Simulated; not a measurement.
# HW2Br: from a guess to a relaxed structure, part 2 of 4

Where does this trial cell of HW2Br go when cell and atoms are let free, and does the end survive a random kick?

DFT PBE, scalar-relativistic, plane waves, PAW. The steps go on from the part before.

## 5. Relaxation on the finer mesh

The end of the coarse run is made exact in the group found at a tolerance of 0.06 Å and reduced to its primitive cell.

File input.yaml:

```yaml
crystal:
  lattice:
    - [3.0547639017, 0.0, 0.0]
    - [-1.5273819509, 2.6455031414, 0.0]
    - [0.0, 0.0, 7.1306574311]
  atoms:
    - { symbol: H, position: [0.0, 0.0, 0.0] }
    - { symbol: W, position: [0.6666666667, 0.3333333333, 0.1682468461] }
    - { symbol: W, position: [0.6666666667, 0.3333333333, 0.8317531539] }
    - { symbol: Br, position: [0.0, 0.0, 0.5] }
basis:
  ecutwfc: 420
kpoints:
  mp_grid: { grid: [18, 18, 8] }
hamiltonian:
  xc: pbe
scf:
  occupations: { method: gaussian, width: 0.1 }
output:
  forces: true
  stress: true
  eigenvalues: true
relax:
  adjacent_minimum: "off"
  f_tol: 0.01
  max_steps: 80
  cell: { stress_tol: 0.05 }
```

Launch:

```console
dft run input.yaml --threads 1 --pin off --max-ram 2560MiB --backend cpu --events-out ev --progress --plain --runs-dir out
```

Standard output:

```text
Warning: RAYON_NUM_THREADS=1 ignored (pool sized by the plan → 1); use --threads N
Engine: dft, x86_64-unknown-linux-gnu
Pseudopotentials: kind: paw
Pseudopotential: H, paw, valence charge 1, recommended cutoff 420 eV (normal), H.paw
Pseudopotential: W, paw, valence charge 14, recommended cutoff 420 eV (normal), W.paw
Pseudopotential: Br, paw, valence charge 7, recommended cutoff 420 eV (normal), Br.paw
Functional definition: PBE
  parameter kappa = 0.804
  parameter beta = 0.06672455060314922
  exchange = pbe_x(kappa = kappa, mu = beta*pi^2/3)
  correlation = pbe_c(beta = beta)
Crystal: 4 atoms, lattice volume = 57.626 Å³
Basis set: ecut = 420 eV, 1091 PW (Γ), exchange–correlation on 48×48×96 points (8 copies of the dense FFT grid, shifted against one another)
Bands: 22, of which v1, the nominal top of the filled ones, is band 18 counted from 1 (17 counted from 0)
Symmetry: 12 space group operations
Space group: P-6m2 (ITA 187), of the structure as read, at distance tolerance 3.9e-5 Å
k-points: 185 of 2592 (time reversal used)
Non-local potential: H, projectors of the file, l = 0: 2, l = 1: 1
Non-local potential: W, projectors of the file, l = 0: 3, l = 1: 2, l = 2: 2, l = 3: 1
Non-local potential: Br, projectors of the file, l = 0: 2, l = 1: 2, l = 2: 2
PAW form: soft (Blöchl's): semilocal exchange-correlation on the pseudo side does not see the compensation charge
PAW one-centre angular grid: H, 110 points (default); XC on 64 Gauss nodes
PAW one-centre angular grid: W, 590 points (default); XC on 64 Gauss nodes
PAW one-centre angular grid: Br, 110 points (default); XC on 64 Gauss nodes
Initial density: superposition of atomic densities (neutral atoms: chi_scale 0, normalization atom), corrected by the library's trained network
Initial wavefunctions: pseudopotential atomic-orbital guess
Functional: x = pbe(κ = 0.804, μ = 0.2195149727645171), c = pbe(β = 0.06672455060314922)
SCF iter   1: F=—  HF=-23565.115144 eV  |F-HF|=—  |Δ(HF+E_count)|=         —  Δρ=1.38e-2  dr2=3.67e-1  ethr=1.77e-3  ⟨swp⟩=5.7  Hψ=19185  notcnv=0
preconditioner: auto → Kerker (q_TF=auto, 2.523 Å⁻¹)  [metal: Δε(μ)=0.003 eV  Ē_g=6.586 eV  σ=0.100 eV  W_gap=0.02  n_scr=10 (ndim 8)  ℏωp=21.9 eV  f_vac=0.000  D(μ)=3.30/eV (n_scr^D=36)]
SCF iter   2: F=—  HF=-23565.077998 eV  |F-HF|=—  |Δ(HF+E_count)|=   3.71e-2  Δρ=7.83e-3  dr2=1.57e-1  ethr=1.02e-3  ⟨swp⟩=1.1  Hψ=5571  notcnv=0
SCF iter   3: F=—  HF=-23565.054772 eV  |F-HF|=—  |Δ(HF+E_count)|=   2.32e-2  Δρ=1.60e-3  dr2=5.97e-3  ethr=4.36e-4  ⟨swp⟩=2.0  Hψ=6163  notcnv=0
SCF iter   4: F=—  HF=-23565.053334 eV  |F-HF|=—  |Δ(HF+E_count)|=   1.44e-3  Δρ=4.91e-4  dr2=8.96e-4  ethr=1.66e-5  ⟨swp⟩=2.0  Hψ=5938  notcnv=0  defer=1
SCF iter   5: F=—  HF=-23565.053189 eV  |F-HF|=—  |Δ(HF+E_count)|=   1.45e-4  Δρ=1.67e-4  dr2=2.32e-5  ethr=2.49e-6  ⟨swp⟩=2.0  Hψ=5476  notcnv=0  defer=1
SCF iter   6: F=—  HF=-23565.053189 eV  |F-HF|=—  |Δ(HF+E_count)|=   1.14e-7  Δρ=3.29e-5  dr2=7.36e-7  ethr=6.43e-8  ⟨swp⟩=2.1  Hψ=6109  notcnv=0  defer=1
SCF iter   7: F=-23565.053189 eV  HF=-23565.053189 eV  |F-HF|=5.84e-9  |Δ(HF+E_count)|=   1.04e-7  Δρ=7.47e-6  dr2=2.35e-8  ethr=2.78e-10  ⟨swp⟩=7.8  Hψ=20036  notcnv=0
SCF 1 converged in 7 iterations: F = -23565.053189 eV  dr2 = 2.35e-8
relax step   1: F+E_penalty+E_count = -23565.05318917 eV  Δ(F+E_penalty+E_count) = +0.000e0 eV  max|allowed force component| = 2.324e-1 eV/Å  Δτ_max = 0.0000 Å  P = +0.023 GPa  Ω = 57.626 Å³  (7 SCF iters, dr2 threshold 1.00e-7 eV, accepted)
Crystal: 4 atoms, lattice volume = 57.401 Å³
Basis set: ecut = 420 eV, 1115 PW (Γ), exchange–correlation on 48×48×96 points (8 copies of the dense FFT grid, shifted against one another)
Initial density: handed on by an earlier stage of this run
Initial wavefunctions: those handed on with the density
iter 1 solved again at ethr=3.11e-5 eV; its pass at ethr=3.10e-3 eV (dr2=1.12e-2 eV) is discarded
SCF iter   1: F=—  HF=-23565.055837 eV  |F-HF|=—  |Δ(HF+E_count)|=         —  Δρ=3.32e-3  dr2=1.15e-2  ethr=3.11e-5  ⟨swp⟩=1.2  Hψ=23402  notcnv=0
preconditioner: auto → Kerker (q_TF=auto, 2.524 Å⁻¹)  [metal: Δε(μ)=0.003 eV  Ē_g=6.677 eV  σ=0.100 eV  W_gap=0.01  n_scr=10 (ndim 8)  ℏωp=21.9 eV  f_vac=0.000  D(μ)=3.62/eV (n_scr^D=36)]
SCF iter   2: F=—  HF=-23565.054801 eV  |F-HF|=—  |Δ(HF+E_count)|=   1.04e-3  Δρ=1.93e-3  dr2=5.25e-3  ethr=3.11e-5  ⟨swp⟩=1.5  Hψ=4176  notcnv=0
SCF iter   3: F=—  HF=-23565.053850 eV  |F-HF|=—  |Δ(HF+E_count)|=   9.51e-4  Δρ=3.73e-4  dr2=3.18e-4  ethr=1.46e-5  ⟨swp⟩=2.0  Hψ=5210  notcnv=0
SCF iter   4: F=—  HF=-23565.053784 eV  |F-HF|=—  |Δ(HF+E_count)|=   6.59e-5  Δρ=8.32e-5  dr2=4.13e-6  ethr=8.83e-7  ⟨swp⟩=2.0  Hψ=5470  notcnv=0
SCF iter   5: F=—  HF=-23565.053783 eV  |F-HF|=—  |Δ(HF+E_count)|=   7.35e-7  Δρ=2.11e-5  dr2=5.00e-7  ethr=1.15e-8  ⟨swp⟩=2.2  Hψ=6007  notcnv=0
SCF iter   6: F=-23565.053783 eV  HF=-23565.053783 eV  |F-HF|=1.28e-9  |Δ(HF+E_count)|=   1.44e-8  Δρ=5.20e-6  dr2=1.22e-8  ethr=1.11e-9  ⟨swp⟩=6.9  Hψ=18780  notcnv=0
SCF 2 converged in 6 iterations: F = -23565.053783 eV  dr2 = 1.22e-8
relax step   2: F+E_penalty+E_count = -23565.05378310 eV  Δ(F+E_penalty+E_count) = -5.939e-4 eV  max|allowed force component| = 1.886e-1 eV/Å  Δτ_max = 0.0227 Å  P = -0.572 GPa  Ω = 57.401 Å³  energy of the carried Pulay correction = +1.055e-4 eV  (6 SCF iters, dr2 threshold 4.00e-7 eV, accepted)
Crystal: 4 atoms, lattice volume = 57.293 Å³
iter 1 solved again at ethr=2.77e-6 eV; its pass at ethr=3.10e-3 eV (dr2=9.98e-4 eV) is discarded
SCF iter   1: F=—  HF=-23565.057143 eV  |F-HF|=—  |Δ(HF+E_count)|=         —  Δρ=1.46e-3  dr2=1.14e-3  ethr=2.77e-6  ⟨swp⟩=3.1  Hψ=24137  notcnv=0
preconditioner: auto → Kerker (q_TF=auto, 2.525 Å⁻¹)  [metal: Δε(μ)=0.006 eV  Ē_g=6.699 eV  σ=0.100 eV  W_gap=0.03  n_scr=10 (ndim 8)  ℏωp=21.9 eV  f_vac=0.000  D(μ)=3.50/eV (n_scr^D=36)]
SCF iter   2: F=—  HF=-23565.057014 eV  |F-HF|=—  |Δ(HF+E_count)|=   1.28e-4  Δρ=8.26e-4  dr2=4.62e-4  ethr=2.77e-6  ⟨swp⟩=1.2  Hψ=4117  notcnv=0
SCF iter   3: F=—  HF=-23565.056935 eV  |F-HF|=—  |Δ(HF+E_count)|=   7.91e-5  Δρ=1.13e-4  dr2=1.77e-5  ethr=1.28e-6  ⟨swp⟩=2.1  Hψ=5411  notcnv=0
SCF iter   4: F=—  HF=-23565.056937 eV  |F-HF|=—  |Δ(HF+E_count)|=   1.64e-6  Δρ=2.58e-5  dr2=1.45e-6  ethr=4.92e-8  ⟨swp⟩=2.1  Hψ=5826  notcnv=0
iter 5 did not close the SCF: its close was put off for the readings that it lacked (scf_convergence_deferred on its scf_iter line)
SCF iter   5: F=-23565.056937 eV  HF=-23565.056937 eV  |F-HF|=3.87e-8  |Δ(HF+E_count)|=   1.74e-7  Δρ=8.66e-6  dr2=7.39e-8  ethr=4.03e-9  ⟨swp⟩=2.0  Hψ=5450  notcnv=0
SCF iter   6: F=-23565.056937 eV  HF=-23565.056937 eV  |F-HF|=1.27e-9  |Δ(HF+E_count)|=   1.02e-8  Δρ=1.88e-6  dr2=3.15e-9  ethr=2.05e-10  ⟨swp⟩=3.3  Hψ=15656  notcnv=0
SCF 3 converged in 6 iterations: F = -23565.056937 eV  dr2 = 3.15e-9
relax step   3: F+E_penalty+E_count = -23565.05693654 eV  Δ(F+E_penalty+E_count) = -3.153e-3 eV  max|allowed force component| = 1.019e-2 eV/Å  Δτ_max = 0.0095 Å  P = +0.177 GPa  Ω = 57.293 Å³  energy of the carried Pulay correction = +1.562e-4 eV  (6 SCF iters, dr2 threshold 4.00e-7 eV, accepted)
Crystal: 4 atoms, lattice volume = 57.377 Å³
iter 1 solved again at ethr=4.81e-7 eV; its pass at ethr=3.10e-3 eV (dr2=1.73e-4 eV) is discarded
SCF iter   1: F=—  HF=-23565.056953 eV  |F-HF|=—  |Δ(HF+E_count)|=         —  Δρ=2.12e-4  dr2=1.75e-4  ethr=4.81e-7  ⟨swp⟩=2.2  Hψ=20682  notcnv=0
preconditioner: auto → Kerker (q_TF=auto, 2.524 Å⁻¹)  [metal: Δε(μ)=0.007 eV  Ē_g=6.686 eV  σ=0.100 eV  W_gap=0.04  n_scr=10 (ndim 8)  ℏωp=21.9 eV  f_vac=0.000  D(μ)=3.51/eV (n_scr^D=36)]
SCF iter   2: F=—  HF=-23565.056942 eV  |F-HF|=—  |Δ(HF+E_count)|=   1.12e-5  Δρ=1.37e-4  dr2=8.73e-5  ethr=4.81e-7  ⟨swp⟩=1.0  Hψ=4079  notcnv=0
SCF iter   3: F=—  HF=-23565.056930 eV  |F-HF|=—  |Δ(HF+E_count)|=   1.18e-5  Δρ=3.88e-5  dr2=2.48e-6  ethr=2.42e-7  ⟨swp⟩=2.0  Hψ=5097  notcnv=0
iter 4 did not close the SCF: its close was put off for the readings that it lacked (scf_convergence_deferred on its scf_iter line)
SCF iter   4: F=-23565.056929 eV  HF=-23565.056929 eV  |F-HF|=2.49e-8  |Δ(HF+E_count)|=   6.44e-7  Δρ=9.29e-6  dr2=7.40e-8  ethr=6.89e-9  ⟨swp⟩=2.0  Hψ=5568  notcnv=0
iter 5 did not close the SCF: its close was put off for the readings that it lacked (scf_convergence_deferred on its scf_iter line)
SCF iter   5: F=-23565.056929 eV  HF=-23565.056929 eV  |F-HF|=5.09e-10  |Δ(HF+E_count)|=   6.84e-9  Δρ=2.17e-6  dr2=2.46e-9  ethr=2.06e-10  ⟨swp⟩=2.2  Hψ=5988  notcnv=0
SCF iter   6: F=-23565.056929 eV  HF=-23565.056929 eV  |F-HF|=0.00e0  |Δ(HF+E_count)|=  9.02e-10  Δρ=4.12e-7  dr2=6.52e-11  ethr=6.83e-12  ⟨swp⟩=2.4  Hψ=13241  notcnv=0
SCF 4 converged in 6 iterations: F = -23565.056929 eV  dr2 = 6.52e-11
relax step   4: F+E_penalty+E_count = -23565.05692938 eV  Δ(F+E_penalty+E_count) = +7.153e-6 eV  max|allowed force component| = 4.761e-3 eV/Å  Δτ_max = 0.0005 Å  P = -0.029 GPa  Ω = 57.377 Å³  energy of the carried Pulay correction = +1.166e-4 eV  (6 SCF iters, dr2 threshold 1.27e-7 eV, accepted)
Initial wavefunctions: pseudopotential atomic-orbital guess (no wavefunctions were taken with the density)
iter 1 solved again at ethr=2.45e-8 eV; its pass at ethr=3.10e-3 eV (dr2=8.81e-6 eV) is discarded
SCF iter   1: F=—  HF=-23565.056811 eV  |F-HF|=—  |Δ(HF+E_count)|=         —  Δρ=2.75e-5  dr2=2.68e-8  ethr=2.45e-8  ⟨swp⟩=4.3  Hψ=33791  notcnv=0
preconditioner: auto → Kerker (q_TF=auto, 2.524 Å⁻¹)  [metal: Δε(μ)=0.008 eV  Ē_g=6.683 eV  σ=0.100 eV  W_gap=0.05  n_scr=10 (ndim 8)  ℏωp=21.9 eV  f_vac=0.000  D(μ)=3.51/eV (n_scr^D=36)]
SCF iter   2: F=—  HF=-23565.056817 eV  |F-HF|=—  |Δ(HF+E_count)|=   6.21e-6  Δρ=1.42e-5  dr2=7.21e-9  ethr=7.46e-11  ⟨swp⟩=2.4  Hψ=7227  notcnv=0
SCF iter   3: F=—  HF=-23565.056817 eV  |F-HF|=—  |Δ(HF+E_count)|=   2.70e-7  Δρ=6.66e-7  dr2=6.67e-11  ethr=2.00e-11  ⟨swp⟩=3.0  Hψ=8273  notcnv=0
iter 4 did not close the SCF: its close was put off for the readings that it lacked (scf_convergence_deferred on its scf_iter line)
SCF iter   4: F=-23565.056817 eV  HF=-23565.056817 eV  |F-HF|=3.64e-12  |Δ(HF+E_count)|=  7.28e-11  Δρ=2.10e-7  dr2=1.06e-11  ethr=1.00e-12  ⟨swp⟩=1.2  Hψ=4150  notcnv=0
iter 5 did not close the SCF: its close was put off for the readings that it lacked (scf_convergence_deferred on its scf_iter line)
SCF iter   5: F=-23565.056817 eV  HF=-23565.056817 eV  |F-HF|=7.28e-12  |Δ(HF+E_count)|=  7.28e-12  Δρ=2.11e-8  dr2=5.05e-13  ethr=1.00e-12  ⟨swp⟩=1.0  Hψ=4076  notcnv=0
iter 6 did not close the SCF: its close was put off for the readings that it lacked (scf_convergence_deferred on its scf_iter line)
SCF iter   6: F=-23565.056817 eV  HF=-23565.056817 eV  |F-HF|=3.64e-12  |Δ(HF+E_count)|=    0.00e0  Δρ=7.13e-9  dr2=6.75e-14  ethr=1.00e-12  ⟨swp⟩=1.0  Hψ=4075  notcnv=0
iter 7 did not close the SCF: its close was put off for the readings that it lacked (scf_convergence_deferred on its scf_iter line)
SCF iter   7: F=-23565.056817 eV  HF=-23565.056817 eV  |F-HF|=3.64e-12  |Δ(HF+E_count)|=  3.64e-12  Δρ=2.69e-9  dr2=7.46e-15  ethr=1.00e-12  ⟨swp⟩=1.0  Hψ=4074  notcnv=0
SCF iter   8: F=-23565.056817 eV  HF=-23565.056817 eV  |F-HF|=0.00e0  |Δ(HF+E_count)|=  3.64e-12  Δρ=4.70e-10  dr2=1.41e-16  ethr=1.00e-12  ⟨swp⟩=2.4  Hψ=11348  notcnv=0
SCF 5 converged in 8 iterations: F = -23565.056817 eV  dr2 = 1.41e-16
relax step   5: F+E_penalty+E_count = -23565.05681723 eV  Δ(F+E_penalty+E_count) = +1.122e-4 eV  max|allowed force component| = 4.770e-3 eV/Å  Δτ_max = 0.0000 Å  P = -0.030 GPa  Ω = 57.377 Å³  stress off target by 4.05e-2 GPa  SCF on the basis re-selected at this cell (its energy is not comparable with the rows above)  (8 SCF iters)
basis re-selected at this cell: Δ(F+E_penalty+E_count) = +1.122e-4 eV, ΔP = -0.001 GPa vs the last step (what re-selecting the basis moved, of the pressure what is left beyond the Pulay correction that the steps carried, after the strain that the cell walked since its last selection, with what the two solves' SCF thresholds leave and, on support functions, any second-order correction that the steps lacked; it is no measure of the basis error at this ecutwfc). This SCF's stress stands 4.05e-2 GPa from its target on what of the cell is left free (relax.cell.stress_tol is 5.00e-2 GPa) and its largest allowed force component is 4.77e-3 eV/Å (relax.f_tol is 1.00e-2 eV/Å): within both
SCF converged after 8 iterations
Free energy (F): -23565.056817 eV
Harris-Foulkes:  -23565.056817 eV  (|F-HF|=0.00e0)
Internal energy: -23565.039256 eV  (E = F + TS)
E sigma→0 (E₀):  -23565.048037 eV
Entropy (-TS):   -0.017561 eV (-4.390 meV/atom)
Fermi energy:    15.968846 eV
--- Per-component energies (eV) ---
  E_band       = -276.152620
  E_kinetic    = 1045.348251
  E_local      = -2051.621327  (includes V_loc(G=0)·N_el)
  E_nonlocal   = 78.139884
  E_hartree    = 752.599024
  E_xc         = -804.650240
  E_vxc        = -589.656522  (∫ρ·V_xc dr)
  E_paw        = -19373.430634  (= ΣΔE_a)
  E_vpaw       = -263.559881  (= ΣTr[D̂ρ^β])
  E_aug_tail   = -0.001072  (compensation charges beyond the density's cutoff)
  E_ewald      = -3211.423142
  E_smearing   = -0.017561  (= −TS)
  E_closure    = 0.000000  (closes the sum)
  Σ components = -23565.056817   (vs F -23565.056817, Δ=0.00e0)
--- Forces (eV/Å), atoms counted from 1 ---
  atom   1  H      0.00000000    -0.00000000     0.00000000
  atom   2  W     -0.00000000    -0.00000000     0.00477011
  atom   3  W     -0.00000000    -0.00000000    -0.00477011
  atom   4  Br     0.00000000     0.00000000    -0.00000000
  max |Σ_I F_I| component: 6.33e-17 eV/Å
--- Stress (GPa, compression-positive) ---
       -0.040519       0.000000       0.000000
        0.000000      -0.040519      -0.000000
        0.000000      -0.000000      -0.007516
  P = ⅓ Tr σ = -0.0295 GPa (-0.295 kbar)
--- Band table (eV; the first three rows and the last of 185) ---
  k-point 0: bands = ["-57.9661", "-57.8347", "-22.8932", "-22.0017", "-22.0017", "-21.8529", "-21.8529", "-21.5914", "-1.9988", "6.6548", "7.9354", "12.7418", "13.1627", "14.4325", "14.4325", "15.4127", "15.4127", "15.9466", "15.9466", "16.6616", "16.6616", "17.2640"]
  k-point 1: bands = ["-57.9661", "-57.8347", "-22.8928", "-22.0017", "-22.0017", "-21.8529", "-21.8529", "-21.5919", "-1.9938", "6.4859", "8.1938", "12.5260", "13.1694", "14.4617", "14.4617", "15.3724", "15.3724", "15.9608", "15.9608", "16.6335", "16.6335", "17.4984"]
  k-point 2: bands = ["-57.9661", "-57.8347", "-22.8921", "-22.0017", "-22.0017", "-21.8530", "-21.8530", "-21.5930", "-1.9817", "6.2004", "8.7405", "12.0000", "13.1857", "14.5454", "14.5454", "15.2599", "15.2599", "16.0052", "16.0052", "16.5588", "16.5588", "18.0691"]
  k-point 184: bands = ["-57.9339", "-57.8040", "-22.8002", "-22.3363", "-22.3204", "-22.1584", "-22.1505", "-21.5336", "0.1840", "8.8153", "9.5345", "9.6018", "10.2813", "12.5285", "13.5085", "14.1660", "15.0829", "15.7522", "17.2781", "17.5789", "18.2206", "19.6199"]
--- Relaxed structure (4 steps of the walk, 4 accepted, 1 SCFs on fresh bases) ---
  F+E_penalty+E_count = -23565.05681723 eV   max|allowed force component| = 4.770e-3 eV/Å   (the final SCF, on the basis selected at the relaxed cell)
  cell:  # Å, volume = 57.3775 Å³
    - [3.0582672397468684, 2.8900633067468226e-11, -4.772576513289791e-33]
    - [-1.5291336198984629, 2.648537121168052, 5.024483470751305e-33]
    - [-1.1140503579173602e-32, 7.110959731387406e-33, 7.083696890857683]
  atoms:
    - { symbol: H, position: [-2.7755575615628914e-17, 1.9686370718630815e-33, -2.4327679358300094e-19] }
    - { symbol: W, position: [0.6666666666666665, 0.3333333333333333, 0.17003317690723813] }
    - { symbol: W, position: [0.6666666666666665, 0.3333333333333333, 0.8299668230927616] }
    - { symbol: Br, position: [-2.7755575615628914e-17, -1.9140369682291742e-33, 0.49999999999999983] }
```

Wall time 73 s (1 thread of Intel Xeon Platinum 8488C (Sapphire Rapids), shared host); peak memory 0.59 GiB.

Step by step:

```csv
step,E - E(step 1) (eV/cell),largest force component (eV/Å),pressure (GPa),volume (Å³)
1,0.0000,0.2324,0.02,57.63
2,-0.0006,0.1886,-0.57,57.40
3,-0.0037,0.0102,0.18,57.29
4,-0.0037,0.0048,-0.03,57.38
5,-0.0036,0.0048,-0.03,57.38
```

Step 1 is the start. Step 5 repeats the geometry before it on a plane-wave basis chosen anew for that cell, so its energy need not be comparable with the rows above.

|  | before | after | change |
| --- | --- | --- | --- |
| a (Å) | 3.055 | 3.058 | +0.1 % |
| b (Å) | 3.055 | 3.058 | +0.1 % |
| c (Å) | 7.131 | 7.084 | -0.7 % |
| volume (Å³/atom) | 14.41 | 14.34 | -0.4 % |
| shortest distance (Å) | 2.133 | 2.137 | +0.2 % |
| space group (0.01 Å) | P-6m2 | P-6m2 | same |

Forces and stress were held to the start's 12 operations: a distortion of lower symmetry was not tested.

## 6. Reference for the kick test

File input.yaml:

```yaml
crystal:
  lattice:
    - [1.5291336199, -2.6485371212, 0.0]
    - [-4.5874008596, -2.6485371212, 0.0]
    - [0.0, 0.0, -7.0836968909]
  atoms:
    - { symbol: H, position: [0.5, 0.5, 1.0] }
    - { symbol: H, position: [1.0, 0.0, 0.0] }
    - { symbol: W, position: [1.0, 0.6666666667, 0.8299668231] }
    - { symbol: W, position: [0.5, 0.1666666667, 0.8299668231] }
    - { symbol: W, position: [1.0, 0.6666666667, 0.1700331769] }
    - { symbol: W, position: [0.5, 0.1666666667, 0.1700331769] }
    - { symbol: Br, position: [0.5, 0.5, 0.5] }
    - { symbol: Br, position: [0.0, 0.0, 0.5] }
basis:
  ecutwfc: 420
kpoints:
  mp_grid: { grid: [8, 4, 4] }
hamiltonian:
  xc: pbe
scf:
  occupations: { method: gaussian, width: 0.2 }
  lower_state_search: "off"
output:
  forces: true
  stress: true
  eigenvalues: true
```

Launch:

```console
dft run input.yaml --threads 1 --pin off --max-ram 2560MiB --backend cpu --events-out ev --progress --plain --runs-dir out
```

Standard output, shortened:

```text
Warning: RAYON_NUM_THREADS=1 ignored (pool sized by the plan → 1); use --threads N
[...]
[... 5 set-up lines as earlier in the session ...]
[...]
Crystal: 8 atoms, lattice volume = 114.755 Å³
[...]
  atom   5  W      0.00125311     0.00072348    -0.05821810
  atom   6  W      0.00125311     0.00072348    -0.05821810
  atom   7  Br     0.00886601     0.00511880     0.00000000
  atom   8  Br     0.00886601     0.00511880     0.00000000
[...]
--- Stress (GPa, compression-positive) ---
       -0.200678      -0.156059       0.000000
       -0.156059      -0.020477       0.000000
        0.000000       0.000000       0.681639
  P = ⅓ Tr σ = 0.1535 GPa (1.535 kbar)
--- Band table (eV; the first three rows and the last of 45) ---
[...]
```

Wall time 11 s (1 thread of Intel Xeon Platinum 8488C (Sapphire Rapids), shared host); peak memory 0.49 GiB.

The cell holds 8 atoms, 2 times the relaxed one.

[end of part 2 of 4]
